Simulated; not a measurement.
# Hf4WF: what a guessed cell relaxes into, part 2 of 3

Where does this trial cell of Hf4WF go when cell and atoms are let free?

DFT PBE, scalar-relativistic, plane waves, PAW. Earlier steps stand in the parts before.

### Step 3. Rough relaxation on the coarse mesh

Contents of input.yaml:

```yaml
crystal:
  lattice:
    - [0.0, 3.64817789, 3.64817789]
    - [3.64817789, 0.0, 3.64817789]
    - [3.64817789, 3.64817789, 0.0]
  atoms:
    - { symbol: Hf, position: [0.87302357, 0.37565881, 0.37565881] }
    - { symbol: Hf, position: [0.37565881, 0.37565881, 0.37565881] }
    - { symbol: Hf, position: [0.37565881, 0.87302357, 0.37565881] }
    - { symbol: Hf, position: [0.37565881, 0.37565881, 0.87302357] }
    - { symbol: W, position: [0.75, 0.75, 0.75] }
    - { symbol: F, position: [0.0, 0.0, 0.0] }
basis:
  ecutwfc: 420
kpoints:
  mp_grid: { grid: [4, 4, 4] }
hamiltonian:
  xc: pbe
scf:
  occupations: { method: gaussian, width: 0.1 }
  lower_state_search: "off"
output:
  forces: true
  stress: true
  eigenvalues: true
relax:
  adjacent_minimum: "off"
  f_tol: 0.04
  max_steps: 70
  cell: { stress_tol: 0.4 }
```

Launch:

```sh
dft run input.yaml --threads 1 --pin off --max-ram 2560MiB --backend cpu --events-out ev --progress --plain --runs-dir out
```

What it wrote:

```text
Warning: RAYON_NUM_THREADS=1 ignored (pool sized by the plan → 1); use --threads N
Engine: dft, aarch64-unknown-linux-gnu
Pseudopotentials: kind: paw
Pseudopotential: Hf, paw, valence charge 26, recommended cutoff 420 eV (normal), Hf.paw
Pseudopotential: W, paw, valence charge 14, recommended cutoff 420 eV (normal), W.paw
Pseudopotential: F, paw, valence charge 7, recommended cutoff 420 eV (normal), F.paw
Functional definition: PBE
  parameter kappa = 0.804
  parameter beta = 0.06672455060314922
  exchange = pbe_x(kappa = kappa, mu = beta*pi^2/3)
  correlation = pbe_c(beta = beta)
Crystal: 6 atoms, lattice volume = 97.109 Å³
Basis set: ecut = 420 eV, 1917 PW (Γ), exchange–correlation on 72×72×72 points (8 copies of the dense FFT grid, shifted against one another)
Bands: 75, of which v1, the nominal top of the filled ones, is band 63 counted from 1 (62 counted from 0)
Symmetry: 24 space group operations
Space group: F-43m (ITA 216), of the structure as read, at distance tolerance 4.6e-5 Å
k-points: 8 of 64 (time reversal used)
Non-local potential: Hf, projectors of the file, l = 0: 3, l = 1: 2, l = 2: 2, l = 3: 3
Non-local potential: W, projectors of the file, l = 0: 3, l = 1: 2, l = 2: 2, l = 3: 1
Non-local potential: F, projectors of the file, l = 0: 2, l = 1: 2, l = 2: 1
PAW form: soft (Blöchl's): semilocal exchange-correlation on the pseudo side does not see the compensation charge
PAW one-centre angular grid: Hf, 590 points (default); XC on 64 Gauss nodes
PAW one-centre angular grid: W, 590 points (default); XC on 64 Gauss nodes
PAW one-centre angular grid: F, 110 points (default); XC on 64 Gauss nodes
Initial density: superposition of atomic densities (neutral atoms: chi_scale 0, normalization atom), corrected by the library's trained network
Initial wavefunctions: pseudopotential atomic-orbital guess
Functional: x = pbe(κ = 0.804, μ = 0.2195149727645171), c = pbe(β = 0.06672455060314922)
SCF iter   1: F=—  HF=-74068.202428 eV  |F-HF|=—  |Δ(HF+E_count)|=         —  Δρ=3.06e-2  dr2=2.14e0  ethr=1.77e-3  ⟨swp⟩=5.5  Hψ=2324  notcnv=0  defer=4
preconditioner: auto → Kerker (q_TF=auto, 2.846 Å⁻¹)  [metal: Δε(μ)=0.076 eV  Ē_g=17.518 eV  σ=0.100 eV  W_gap=0.37  n_scr=26 (ndim 8)  ℏωp=40.4 eV  f_vac=0.000  D(μ)=5.28/eV (n_scr^D=58)]
SCF iter   2: F=—  HF=-74068.030351 eV  |F-HF|=—  |Δ(HF+E_count)|=   1.72e-1  Δρ=1.61e-2  dr2=6.79e-1  ethr=1.71e-3  ⟨swp⟩=1.9  Hψ=714  notcnv=0  defer=6
SCF iter   3: F=—  HF=-74067.962364 eV  |F-HF|=—  |Δ(HF+E_count)|=   6.80e-2  Δρ=2.01e-3  dr2=7.38e-3  ethr=5.43e-4  ⟨swp⟩=2.1  Hψ=746  notcnv=0  defer=13
SCF iter   4: F=—  HF=-74067.961752 eV  |F-HF|=—  |Δ(HF+E_count)|=   6.13e-4  Δρ=9.73e-4  dr2=1.24e-3  ethr=5.90e-6  ⟨swp⟩=2.4  Hψ=1054  notcnv=0  defer=25
SCF iter   5: F=—  HF=-74067.961611 eV  |F-HF|=—  |Δ(HF+E_count)|=   1.40e-4  Δρ=5.06e-4  dr2=6.14e-4  ethr=9.95e-7  ⟨swp⟩=3.1  Hψ=1204  notcnv=0  defer=31
SCF iter   6: F=—  HF=-74067.961250 eV  |F-HF|=—  |Δ(HF+E_count)|=   3.61e-4  Δρ=2.19e-4  dr2=7.52e-5  ethr=4.91e-7  ⟨swp⟩=2.2  Hψ=1059  notcnv=0  defer=31
SCF iter   7: F=—  HF=-74067.961198 eV  |F-HF|=—  |Δ(HF+E_count)|=   5.23e-5  Δρ=6.73e-5  dr2=7.10e-6  ethr=6.01e-8  ⟨swp⟩=2.5  Hψ=1128  notcnv=0  defer=34
SCF iter   8: F=—  HF=-74067.961197 eV  |F-HF|=—  |Δ(HF+E_count)|=   1.07e-6  Δρ=1.64e-5  dr2=3.68e-7  ethr=5.68e-9  ⟨swp⟩=2.5  Hψ=1014  notcnv=0  defer=34
SCF iter   9: F=—  HF=-74067.961197 eV  |F-HF|=—  |Δ(HF+E_count)|=   3.57e-7  Δρ=7.56e-6  dr2=4.72e-8  ethr=8.00e-11  ⟨swp⟩=16.4  Hψ=4158  notcnv=0
SCF iter  10: F=-74067.961197 eV  HF=-74067.961197 eV  |F-HF|=9.60e-10  |Δ(HF+E_count)|=  9.90e-10  Δρ=2.38e-6  dr2=5.02e-9  ethr=3.78e-11  ⟨swp⟩=5.8  Hψ=2535  notcnv=0
SCF 1 converged in 10 iterations: F = -74067.961197 eV  dr2 = 5.02e-9
relax step   1: F+E_penalty+E_count = -74067.96119706 eV  Δ(F+E_penalty+E_count) = +0.000e0 eV  max|allowed force component| = 6.614e-1 eV/Å  Δτ_max = 0.0000 Å  P = +38.177 GPa  Ω = 97.109 Å³  (10 SCF iters, dr2 threshold 1.00e-7 eV, accepted)
Crystal: 6 atoms, lattice volume = 112.004 Å³
Basis set: ecut = 420 eV, 2133 PW (Γ), exchange–correlation on 72×72×72 points (8 copies of the dense FFT grid, shifted against one another)
Initial density: handed on by an earlier stage of this run
Initial wavefunctions: those handed on with the density
SCF iter   1: F=—  HF=-74071.901529 eV  |F-HF|=—  |Δ(HF+E_count)|=         —  Δρ=6.49e-2  dr2=1.26e1  ethr=3.10e-3  ⟨swp⟩=7.6  Hψ=2493  notcnv=0  defer=1
preconditioner: auto → Kerker (q_TF=auto, 2.779 Å⁻¹)  [metal: Δε(μ)=0.010 eV  Ē_g=15.820 eV  σ=0.100 eV  W_gap=0.05  n_scr=50 (ndim 8)  ℏωp=36.6 eV  f_vac=0.000  D(μ)=15.08/eV (n_scr^D=258)]
SCF iter   2: F=—  HF=-74070.849684 eV  |F-HF|=—  |Δ(HF+E_count)|=    1.05e0  Δρ=3.12e-2  dr2=3.90e0  ethr=3.10e-3  ⟨swp⟩=2.0  Hψ=903  notcnv=0  defer=6
SCF iter   3: F=—  HF=-74070.312522 eV  |F-HF|=—  |Δ(HF+E_count)|=   5.37e-1  Δρ=8.70e-3  dr2=2.43e-1  ethr=3.10e-3  ⟨swp⟩=2.0  Hψ=754  notcnv=0  defer=20
SCF iter   4: F=—  HF=-74070.256405 eV  |F-HF|=—  |Δ(HF+E_count)|=   5.61e-2  Δρ=3.87e-3  dr2=3.89e-2  ethr=1.94e-4  ⟨swp⟩=2.0  Hψ=1105  notcnv=0  defer=24
SCF iter   5: F=—  HF=-74070.253720 eV  |F-HF|=—  |Δ(HF+E_count)|=   2.69e-3  Δρ=2.04e-3  dr2=1.16e-2  ethr=3.11e-5  ⟨swp⟩=2.6  Hψ=1130  notcnv=0  defer=24
SCF iter   6: F=—  HF=-74070.247023 eV  |F-HF|=—  |Δ(HF+E_count)|=   6.70e-3  Δρ=1.05e-3  dr2=1.05e-3  ethr=9.28e-6  ⟨swp⟩=2.0  Hψ=1050  notcnv=0  defer=24
SCF iter   7: F=—  HF=-74070.246869 eV  |F-HF|=—  |Δ(HF+E_count)|=   1.54e-4  Δρ=4.10e-4  dr2=2.22e-4  ethr=8.38e-7  ⟨swp⟩=2.0  Hψ=938  notcnv=0  defer=24
SCF iter   8: F=—  HF=-74070.246872 eV  |F-HF|=—  |Δ(HF+E_count)|=   3.19e-6  Δρ=9.28e-5  dr2=6.36e-6  ethr=1.78e-7  ⟨swp⟩=2.0  Hψ=959  notcnv=0  defer=24
SCF iter   9: F=—  HF=-74070.246872 eV  |F-HF|=—  |Δ(HF+E_count)|=   2.14e-7  Δρ=2.95e-5  dr2=1.06e-6  ethr=5.09e-9  ⟨swp⟩=2.4  Hψ=1029  notcnv=0  defer=24
SCF iter  10: F=-74070.246872 eV  HF=-74070.246872 eV  |F-HF|=5.20e-8  |Δ(HF+E_count)|=   1.14e-7  Δρ=5.92e-6  dr2=2.61e-8  ethr=4.80e-10  ⟨swp⟩=11.1  Hψ=2724  notcnv=0
SCF 2 converged in 10 iterations: F = -74070.246872 eV  dr2 = 2.61e-8
relax step   2: F+E_penalty+E_count = -74070.24687175 eV  Δ(F+E_penalty+E_count) = -2.286e0 eV  max|allowed force component| = 1.375e-1 eV/Å  Δτ_max = 0.0276 Å  P = +13.023 GPa  Ω = 112.004 Å³  energy of the carried Pulay correction = -1.965e-2 eV  (10 SCF iters, dr2 threshold 6.00e-7 eV, accepted)
Crystal: 6 atoms, lattice volume = 121.211 Å³
Basis set: ecut = 420 eV, 2421 PW (Γ), exchange–correlation on 72×72×72 points (8 copies of the dense FFT grid, shifted against one another)
SCF iter   1: F=—  HF=-74071.191744 eV  |F-HF|=—  |Δ(HF+E_count)|=         —  Δρ=3.66e-2  dr2=4.23e0  ethr=3.10e-3  ⟨swp⟩=7.5  Hψ=2214  notcnv=0
preconditioner: auto → Kerker (q_TF=auto, 2.742 Å⁻¹)  [metal: Δε(μ)=0.084 eV  Ē_g=15.704 eV  σ=0.100 eV  W_gap=0.39  n_scr=50 (ndim 8)  ℏωp=35.2 eV  f_vac=0.000  D(μ)=13.31/eV (n_scr^D=168)]
SCF iter   2: F=—  HF=-74070.870740 eV  |F-HF|=—  |Δ(HF+E_count)|=   3.21e-1  Δρ=1.75e-2  dr2=1.30e0  ethr=3.10e-3  ⟨swp⟩=1.6  Hψ=707  notcnv=0  defer=1
SCF iter   3: F=—  HF=-74070.733300 eV  |F-HF|=—  |Δ(HF+E_count)|=   1.37e-1  Δρ=5.17e-3  dr2=1.02e-1  ethr=1.04e-3  ⟨swp⟩=2.5  Hψ=981  notcnv=0  defer=3
SCF iter   4: F=—  HF=-74070.690255 eV  |F-HF|=—  |Δ(HF+E_count)|=   4.30e-2  Δρ=3.36e-3  dr2=3.57e-2  ethr=8.16e-5  ⟨swp⟩=2.0  Hψ=945  notcnv=0  defer=19
SCF iter   5: F=—  HF=-74070.682468 eV  |F-HF|=—  |Δ(HF+E_count)|=   7.79e-3  Δρ=1.80e-3  dr2=8.09e-3  ethr=2.85e-5  ⟨swp⟩=2.0  Hψ=930  notcnv=0  defer=19
SCF iter   6: F=—  HF=-74070.682536 eV  |F-HF|=—  |Δ(HF+E_count)|=   6.84e-5  Δρ=1.04e-3  dr2=8.81e-4  ethr=6.47e-6  ⟨swp⟩=2.0  Hψ=926  notcnv=0  defer=19
SCF iter   7: F=—  HF=-74070.680949 eV  |F-HF|=—  |Δ(HF+E_count)|=   1.59e-3  Δρ=2.62e-4  dr2=5.55e-5  ethr=7.05e-7  ⟨swp⟩=2.8  Hψ=1214  notcnv=0  defer=19
SCF iter   8: F=—  HF=-74070.680946 eV  |F-HF|=—  |Δ(HF+E_count)|=   2.59e-6  Δρ=1.04e-4  dr2=1.03e-5  ethr=4.44e-8  ⟨swp⟩=2.0  Hψ=932  notcnv=0  defer=19
SCF iter   9: F=—  HF=-74070.680941 eV  |F-HF|=—  |Δ(HF+E_count)|=   5.71e-6  Δρ=1.78e-5  dr2=4.02e-7  ethr=4.80e-10  ⟨swp⟩=10.2  Hψ=3179  notcnv=0
SCF iter  10: F=-74070.680940 eV  HF=-74070.680940 eV  |F-HF|=2.91e-11  |Δ(HF+E_count)|=   3.75e-7  Δρ=4.04e-6  dr2=1.73e-8  ethr=3.21e-10  ⟨swp⟩=4.8  Hψ=2314  notcnv=0
SCF 3 converged in 10 iterations: F = -74070.680940 eV  dr2 = 1.73e-8
relax step   3: F+E_penalty+E_count = -74070.68094036 eV  Δ(F+E_penalty+E_count) = -4.341e-1 eV  max|allowed force component| = 1.378e-1 eV/Å  Δτ_max = 0.0049 Å  P = +3.164 GPa  Ω = 121.211 Å³  energy of the carried Pulay correction = -3.047e-2 eV  (10 SCF iters, dr2 threshold 6.00e-7 eV, accepted)
[... 12 lines left out ...]
relax step   4: F+E_penalty+E_count = -74070.71299901 eV  Δ(F+E_penalty+E_count) = -3.206e-2 eV  max|allowed force component| = 4.344e-2 eV/Å  Δτ_max = 0.0017 Å  P = +0.340 GPa  Ω = 124.404 Å³  energy of the carried Pulay correction = -3.401e-2 eV  (8 SCF iters, dr2 threshold 6.00e-7 eV, accepted)
[... 11 lines left out ...]
relax step   5: F+E_penalty+E_count = -74070.71322631 eV  Δ(F+E_penalty+E_count) = -2.273e-4 eV  max|allowed force component| = 3.263e-3 eV/Å  Δτ_max = 0.0013 Å  P = +0.010 GPa  Ω = 124.780 Å³  energy of the carried Pulay correction = -3.442e-2 eV  (7 SCF iters, dr2 threshold 1.18e-7 eV, accepted)
[... 13 lines left out ...]
relax step   6: F+E_penalty+E_count = -74070.82584294 eV  Δ(F+E_penalty+E_count) = -1.126e-1 eV  max|allowed force component| = 7.693e-4 eV/Å  Δτ_max = 0.0000 Å  P = +1.202 GPa  Ω = 124.780 Å³  stress off target by 1.20e0 GPa  SCF on the basis re-selected at this cell (its energy is not comparable with the rows above)  (8 SCF iters)
[... 14 lines left out ...]
relax step   7: F+E_penalty+E_count = -74070.83062532 eV  Δ(F+E_penalty+E_count) = -4.782e-3 eV  max|allowed force component| = 3.281e-3 eV/Å  Δτ_max = 0.0008 Å  P = +0.140 GPa  Ω = 126.277 Å³  energy of the carried Pulay correction = -1.430e-3 eV  (8 SCF iters, dr2 threshold 6.00e-7 eV, accepted)
iter 1 solved again at ethr=1.23e-8 eV; its pass at ethr=3.10e-3 eV (dr2=1.53e-5 eV) is discarded
SCF iter   1: F=—  HF=-74070.831766 eV  |F-HF|=—  |Δ(HF+E_count)|=         —  Δρ=5.89e-5  dr2=4.35e-7  ethr=1.23e-8  ⟨swp⟩=3.5  Hψ=3947  notcnv=0
preconditioner: auto → Kerker (q_TF=auto, 2.724 Å⁻¹)  [metal: Δε(μ)=0.112 eV  Ē_g=15.645 eV  σ=0.100 eV  W_gap=0.46  n_scr=50 (ndim 8)  ℏωp=34.5 eV  f_vac=0.000  D(μ)=8.49/eV (n_scr^D=88)]
SCF iter   2: F=—  HF=-74070.831784 eV  |F-HF|=—  |Δ(HF+E_count)|=   1.86e-5  Δρ=2.93e-5  dr2=1.38e-7  ethr=3.48e-10  ⟨swp⟩=2.0  Hψ=1065  notcnv=0
SCF iter   3: F=—  HF=-74070.831787 eV  |F-HF|=—  |Δ(HF+E_count)|=   2.25e-6  Δρ=1.36e-5  dr2=4.03e-8  ethr=1.11e-10  ⟨swp⟩=2.0  Hψ=877  notcnv=0
iter 4 did not close the SCF: its close was put off for the readings that it lacked (scf_convergence_deferred on its scf_iter line)
SCF iter   4: F=-74070.831787 eV  HF=-74070.831787 eV  |F-HF|=7.71e-10  |Δ(HF+E_count)|=   5.73e-7  Δρ=1.88e-6  dr2=3.83e-9  ethr=3.22e-11  ⟨swp⟩=2.0  Hψ=927  notcnv=0
iter 5 did not close the SCF: its close was put off for the readings that it lacked (scf_convergence_deferred on its scf_iter line)
SCF iter   5: F=-74070.831787 eV  HF=-74070.831787 eV  |F-HF|=1.46e-11  |Δ(HF+E_count)|=   1.47e-9  Δρ=6.37e-7  dr2=9.33e-10  ethr=3.06e-12  ⟨swp⟩=2.0  Hψ=1005  notcnv=0
SCF iter   6: F=-74070.831787 eV  HF=-74070.831787 eV  |F-HF|=1.16e-10  |Δ(HF+E_count)|=  2.91e-10  Δρ=1.98e-7  dr2=1.31e-10  ethr=1.00e-12  ⟨swp⟩=3.0  Hψ=2164  notcnv=0
SCF 8 converged in 6 iterations: F = -74070.831787 eV  dr2 = 1.31e-10
relax step   8: F+E_penalty+E_count = -74070.83178710 eV  Δ(F+E_penalty+E_count) = -1.162e-3 eV  max|allowed force component| = 3.149e-3 eV/Å  Δτ_max = 0.0000 Å  P = +0.142 GPa  Ω = 126.277 Å³  stress off target by 1.42e-1 GPa  SCF on the basis re-selected at this cell (its energy is not comparable with the rows above)  (6 SCF iters)
basis re-selected at this cell: Δ(F+E_penalty+E_count) = -1.162e-3 eV, ΔP = +0.002 GPa vs the last step (what re-selecting the basis moved, of the pressure what is left beyond the Pulay correction that the steps carried, after the strain that the cell walked since its last selection, with what the two solves' SCF thresholds leave and, on support functions, any second-order correction that the steps lacked; it is no measure of the basis error at this ecutwfc). This SCF's stress stands 1.42e-1 GPa from its target on what of the cell is left free (relax.cell.stress_tol is 4.00e-1 GPa) and its largest allowed force component is 3.15e-3 eV/Å (relax.f_tol is 4.00e-2 eV/Å): within both
SCF converged after 6 iterations
Free energy (F): -74070.831787 eV
Harris-Foulkes:  -74070.831787 eV  (|F-HF|=1.16e-10)
Internal energy: -74070.789314 eV  (E = F + TS)
E sigma→0 (E₀):  -74070.810551 eV
Entropy (-TS):   -0.042473 eV (-7.079 meV/atom)
Fermi energy:    16.543507 eV
--- Per-component energies (eV) ---
  E_band       = -277.808430
  E_kinetic    = 2362.478888
  E_local      = -25402.042510  (includes V_loc(G=0)·N_el)
  E_nonlocal   = -4899.973697
  E_hartree    = 11789.979780
  E_xc         = -1546.946962
  E_vxc        = -1405.498994  (∫ρ·V_xc dr)
  E_paw        = -36477.418875  (= ΣΔE_a)
  E_vpaw       = 5487.265025  (= ΣTr[D̂ρ^β])
  E_aug_tail   = 0.001939  (compensation charges beyond the density's cutoff)
  E_ewald      = -19896.867876
  E_smearing   = -0.042473  (= −TS)
  E_closure    = -0.000000  (closes the sum)
  Σ components = -74070.831787   (vs F -74070.831787, Δ=0.00e0)
--- Forces (eV/Å), atoms counted from 1 ---
  atom   1  Hf    -0.00314900     0.00314900     0.00314900
  atom   2  Hf    -0.00314900    -0.00314900    -0.00314900
  atom   3  Hf     0.00314900    -0.00314900     0.00314900
  atom   4  Hf     0.00314900     0.00314900    -0.00314900
  atom   5  W     -0.00000000    -0.00000000    -0.00000000
  atom   6  F      0.00000000     0.00000000     0.00000000
  max |Σ_I F_I| component: 3.51e-17 eV/Å
--- Stress (GPa, compression-positive) ---
        0.142222       0.000000      -0.000000
        0.000000       0.142222       0.000000
       -0.000000       0.000000       0.142222
  P = ⅓ Tr σ = 0.1422 GPa (1.422 kbar)
--- Band table (eV; the first three rows and the last of 8) ---
  k-point 0: bands = ["-57.4473", "-45.0913", "-44.9041", "-44.9041", "-44.9041", "-21.5865", "-21.5865", "-21.5865", "-15.0485", "-14.2112", "-14.2112", "-14.2112", "-13.9550", "-13.9550", "-13.2731", "-13.2731", "-13.2731", "-13.0085", "-13.0085", "-13.0085", "-5.7878", "4.9656", "4.9881", "4.9881", "4.9881", "4.9951", "4.9951", "5.0181", "5.0199", "5.0199", "5.0199", "5.0306", "5.0306", "5.0306", "5.0668", "5.0668", "5.0668", "5.0732", "5.0953", "5.0953", "5.1087", "5.1087", "5.1087", "5.1141", "5.1141", "5.1141", "5.1543", "5.1543", "5.1543", "10.0726", "12.1995", "12.1995", "12.1995", "12.5897", "13.8707", "13.8707", "13.8707", "15.6075", "15.6075", "15.6951", "15.6951", "15.6951", "16.7788", "16.7788", "16.8826", "16.8826", "16.8826", "20.0545", "20.8098", "20.8098", "20.8098", "21.2048", "21.2048", "21.2048", "21.6455"]
  k-point 1: bands = ["-57.4473", "-45.0737", "-44.9222", "-44.9041", "-44.9041", "-21.5865", "-21.5865", "-21.5861", "-14.8994", "-14.1574", "-14.1470", "-14.1470", "-13.9063", "-13.9063", "-13.3740", "-13.3740", "-13.2729", "-13.2619", "-13.0347", "-13.0347", "-5.7858", "4.9761", "4.9911", "4.9994", "4.9994", "5.0014", "5.0014", "5.0166", "5.0231", "5.0277", "5.0277", "5.0309", "5.0309", "5.0363", "5.0586", "5.0656", "5.0656", "5.0694", "5.0856", "5.0856", "5.0940", "5.1023", "5.1023", "5.1068", "5.1137", "5.1137", "5.1327", "5.1327", "5.1543", "10.5492", "12.2432", "12.2432", "12.2634", "13.0715", "14.1721", "14.1721", "14.2092", "15.1013", "15.4393", "15.4393", "16.1381", "16.1381", "16.6519", "16.7444", "16.7444", "17.2743", "17.2743", "18.9478", "19.6733", "19.8166", "19.8166", "20.5447", "20.5447", "21.0479", "21.4425"]
  k-point 2: bands = ["-57.4473", "-45.0503", "-44.9462", "-44.9041", "-44.9041", "-21.5866", "-21.5866", "-21.5858", "-14.7332", "-14.0975", "-14.0975", "-13.9529", "-13.7501", "-13.7501", "-13.6824", "-13.5776", "-13.5776", "-13.2728", "-13.0510", "-13.0510", "-5.7838", "4.9835", "5.0028", "5.0039", "5.0039", "5.0140", "5.0173", "5.0173", "5.0321", "5.0355", "5.0355", "5.0449", "5.0469", "5.0487", "5.0487", "5.0582", "5.0582", "5.0627", "5.0642", "5.0642", "5.0681", "5.0977", "5.0977", "5.1050", "5.1069", "5.1069", "5.1142", "5.1142", "5.1543", "11.1096", "12.2849", "12.2849", "12.5092", "13.2955", "14.4743", "14.4743", "14.5412", "15.1278", "15.4026", "15.4026", "16.3972", "16.3972", "16.4640", "16.9909", "17.1193", "17.1193", "17.8981", "17.8981", "18.8136", "18.8136", "19.1766", "19.5300", "19.5300", "20.9039", "21.3332"]
  k-point 7: bands = ["-57.4473", "-45.0247", "-44.9721", "-44.9041", "-44.9041", "-21.5865", "-21.5864", "-21.5859", "-14.4526", "-14.2380", "-14.0129", "-13.9507", "-13.8198", "-13.7608", "-13.6266", "-13.6193", "-13.4137", "-13.4086", "-13.1733", "-13.1696", "-5.7827", "5.0057", "5.0085", "5.0107", "5.0159", "5.0168", "5.0178", "5.0243", "5.0339", "5.0344", "5.0359", "5.0386", "5.0445", "5.0451", "5.0488", "5.0543", "5.0572", "5.0579", "5.0627", "5.0715", "5.0733", "5.0761", "5.0922", "5.0973", "5.0975", "5.1123", "5.1128", "5.1169", "5.1181", "11.8809", "11.9669", "12.1117", "13.4510", "13.5816", "13.6965", "14.8414", "15.2000", "15.2586", "15.4547", "15.6196", "15.6552", "16.3263", "16.3481", "16.9508", "17.0729", "17.3541", "17.6031", "18.0826", "18.1522", "18.3500", "18.8786", "19.5449", "19.6533", "19.7787", "20.7389"]
--- Relaxed structure (6 steps of the walk, 6 accepted, 2 SCFs on fresh bases) ---
  F+E_penalty+E_count = -74070.83178710 eV   max|allowed force component| = 3.149e-3 eV/Å   (the final SCF, on the basis selected at the relaxed cell)
  cell:  # Å, volume = 126.2770 Å³
    - [4.547619539359315e-33, 3.981970794557895, 3.981970794557895]
    - [3.981970794557895, 9.08250064863639e-33, 3.981970794557895]
    - [3.981970794557895, 3.981970794557895, 6.267307600461576e-33]
  atoms:
    - { symbol: Hf, position: [0.8658342002579311, 0.37805526658068955, 0.37805526658068955] }
    - { symbol: Hf, position: [0.37805526658068955, 0.37805526658068955, 0.37805526658068955] }
    - { symbol: Hf, position: [0.37805526658068955, 0.8658342002579311, 0.37805526658068955] }
    - { symbol: Hf, position: [0.37805526658068955, 0.37805526658068955, 0.8658342002579311] }
    - { symbol: W, position: [0.75, 0.75, 0.75] }
    - { symbol: F, position: [-2.674710457271482e-19, -3.690109797531902e-19, 4.730274975359717e-19] }
```

It took 1.9 min on 1 thread of Arm Neoverse N1, shared host; peak memory 0.42 GiB.

The steps of the relaxation:

```
step  E - E(step 1) (eV/cell)  largest force component (eV/Å)  pressure (GPa)  volume (Å³)
   1                   0.0000                          0.6614           38.18        97.11
   2                  -2.2857                          0.1375           13.02       112.00
   3                  -2.7197                          0.1378            3.16       121.21
   4                  -2.7518                          0.0434            0.34       124.40
   5                  -2.7520                          0.0033            0.01       124.78
   6                  -2.8646                          0.0008            1.20       124.78
   7                  -2.8694                          0.0033            0.14       126.28
   8                  -2.8706                          0.0031            0.14       126.28
```

Step 1 is the start. Steps 6, 8 each repeat the geometry before them on a plane-wave basis chosen anew, so the energy can jump there without any move.

Lengths and angles in the start's conventional setting:

|  | before | after | change |
| --- | --- | --- | --- |
| a (Å) | 7.296 | 7.964 | +9.1 % |
| b (Å) | 7.296 | 7.964 | +9.1 % |
| c (Å) | 7.296 | 7.964 | +9.1 % |
| volume (Å³/atom) | 16.18 | 21.05 | +30.0 % |
| shortest distance (Å) | 2.566 | 2.747 | +7.0 % |
| space group (0.01 Å) | F-43m | F-43m | same |

The run keeps the 24 symmetry operations of the start, so it could not have lowered the symmetry.

[end of part 2 of 3]
